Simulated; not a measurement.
Geometry optimisation, DFT PBE, scalar-relativistic, plane waves, PAW.

Input:

```yaml
crystal:
  lattice:
    - [6.6355, 0.0, 0.0]
    - [0.0, 6.6355, 0.0]
    - [0.0, 0.0, 5.989]
  atoms:
    - { symbol: Zr, position: [0.0, 0.5, 0.25] }
    - { symbol: Zr, position: [0.0, 0.0, 0.0] }
    - { symbol: Si, position: [0.5, 0.0, 0.25] }
    - { symbol: Si, position: [0.0, 0.0, 0.5] }
    - { symbol: O, position: [0.5, 0.3163, 0.8214] }
    - { symbol: O, position: [0.6837, 0.0, 0.0714] }
    - { symbol: O, position: [0.0, 0.1837, 0.3214] }
    - { symbol: O, position: [0.3163, 0.0, 0.0714] }
    - { symbol: O, position: [0.5, 0.1837, 0.4286] }
    - { symbol: O, position: [0.1837, 0.0, 0.6786] }
    - { symbol: O, position: [0.5, 0.8163, 0.4286] }
    - { symbol: O, position: [0.3163, 0.5, 0.1786] }
    - { symbol: Zr, position: [0.5, 0.0, 0.75] }
    - { symbol: Zr, position: [0.5, 0.5, 0.5] }
    - { symbol: Si, position: [0.0, 0.5, 0.75] }
    - { symbol: Si, position: [0.5, 0.5, 0.0] }
    - { symbol: O, position: [0.0, 0.8163, 0.3214] }
    - { symbol: O, position: [0.1837, 0.5, 0.5714] }
    - { symbol: O, position: [0.5, 0.6837, 0.8214] }
    - { symbol: O, position: [0.8163, 0.5, 0.5714] }
    - { symbol: O, position: [0.0, 0.6837, 0.9286] }
    - { symbol: O, position: [0.6837, 0.5, 0.1786] }
    - { symbol: O, position: [0.0, 0.3163, 0.9286] }
    - { symbol: O, position: [0.8163, 0.0, 0.6786] }
    - { symbol: "N", position: [0.7784729, 0.2708251, 0.7391076], spin: 1.0 }
magnetization:
  spin_polarized: true
basis:
  ecutwfc: 420.0
kpoints:
  mp_grid: { grid: [2, 2, 2] }
hamiltonian:
  xc: pbe
  pseudopotentials: { kind: paw, paw: { folder: soft_1 } }
scf:
  occupations: { method: gaussian, width: 0.02 }
  lower_state_search: "off"
relax:
  f_tol: 0.03
  max_steps: 60
  adjacent_minimum: "off"
```

Launched with:

```bash
$ dft run input.yaml --threads 4 --pin off --max-ram 10240MiB --backend cpu --events-out ev --progress --plain --runs-dir out
```

Task: Where does it end, and by what steps?

Result: The run converged. The force dipped under the threshold on the way, but the program's further checks kept it going. Limits of this set-up: coarse k mesh, a small cell, in which the defect meets its images, a typed lattice constant that wasn't relaxed here. After 14 steps the energy has fallen by 2.991 eV; N25 moved furthest, 0.49 Å.

```json
{"step": "0", "energy less start (eV)": "0.0000", "largest force component (eV/Å)": "4.837", "accepted": "yes"}
{"step": "1", "energy less start (eV)": "-2.1545", "largest force component (eV/Å)": "2.234", "accepted": "yes"}
{"step": "2", "energy less start (eV)": "-2.9316", "largest force component (eV/Å)": "0.285", "accepted": "yes"}
{"step": "3", "energy less start (eV)": "-2.9530", "largest force component (eV/Å)": "0.170", "accepted": "yes"}
{"step": "4", "energy less start (eV)": "-2.9612", "largest force component (eV/Å)": "0.112", "accepted": "yes"}
{"step": "5", "energy less start (eV)": "-2.9555", "largest force component (eV/Å)": "0.216", "accepted": "no"}
{"step": "6", "energy less start (eV)": "-2.9766", "largest force component (eV/Å)": "0.050", "accepted": "yes"}
{"step": "7", "energy less start (eV)": "-2.9828", "largest force component (eV/Å)": "0.036", "accepted": "yes"}
{"step": "8", "energy less start (eV)": "-2.9860", "largest force component (eV/Å)": "0.079", "accepted": "yes"}
{"step": "9", "energy less start (eV)": "-2.9760", "largest force component (eV/Å)": "0.204", "accepted": "no"}
{"step": "10", "energy less start (eV)": "-2.9902", "largest force component (eV/Å)": "0.028", "accepted": "yes"}
{"step": "11", "energy less start (eV)": "-2.9902", "largest force component (eV/Å)": "0.063", "accepted": "no"}
{"step": "12", "energy less start (eV)": "-2.9907", "largest force component (eV/Å)": "0.020", "accepted": "yes"}
{"step": "13", "energy less start (eV)": "-2.9909", "largest force component (eV/Å)": "0.034", "accepted": "yes"}
{"step": "14", "energy less start (eV)": "-2.9910", "largest force component (eV/Å)": "0.028", "accepted": "yes"}
```

```xyz
25
Lattice="6.6355 0.0000 0.0000 0.0000 6.6355 0.0000 0.0000 0.0000 5.9890" Properties=species:S:1:pos:R:3
Zr 0.026 3.338 1.510
Zr 0.041 -0.022 0.009
Si 3.322 -0.010 1.496
Si 0.049 -0.044 3.006
O 2.953 2.089 5.020
O 4.562 0.051 0.430
O -0.011 1.234 1.980
O 2.117 -0.078 0.408
O 3.170 1.230 2.544
O 1.262 -0.028 4.089
O 3.366 5.421 2.590
O 2.108 3.413 1.163
Zr 3.349 0.008 4.505
Zr 3.329 3.326 3.028
Si 0.044 3.363 4.499
Si 3.280 3.324 0.045
O 0.092 5.441 1.860
O 1.247 3.351 3.412
O 3.367 4.524 4.932
O 5.504 3.685 3.371
O 0.079 4.519 5.638
O 4.547 3.248 1.076
O 0.057 2.100 5.562
O 5.498 -0.351 4.101
N 4.890 1.749 4.028
```

Whether the end is a true minimum wasn't checked by a vibrational analysis.

Run time: 92 s on 4 threads of Arm Neoverse V1, with other jobs on the host, peak memory 1.1 GiB.
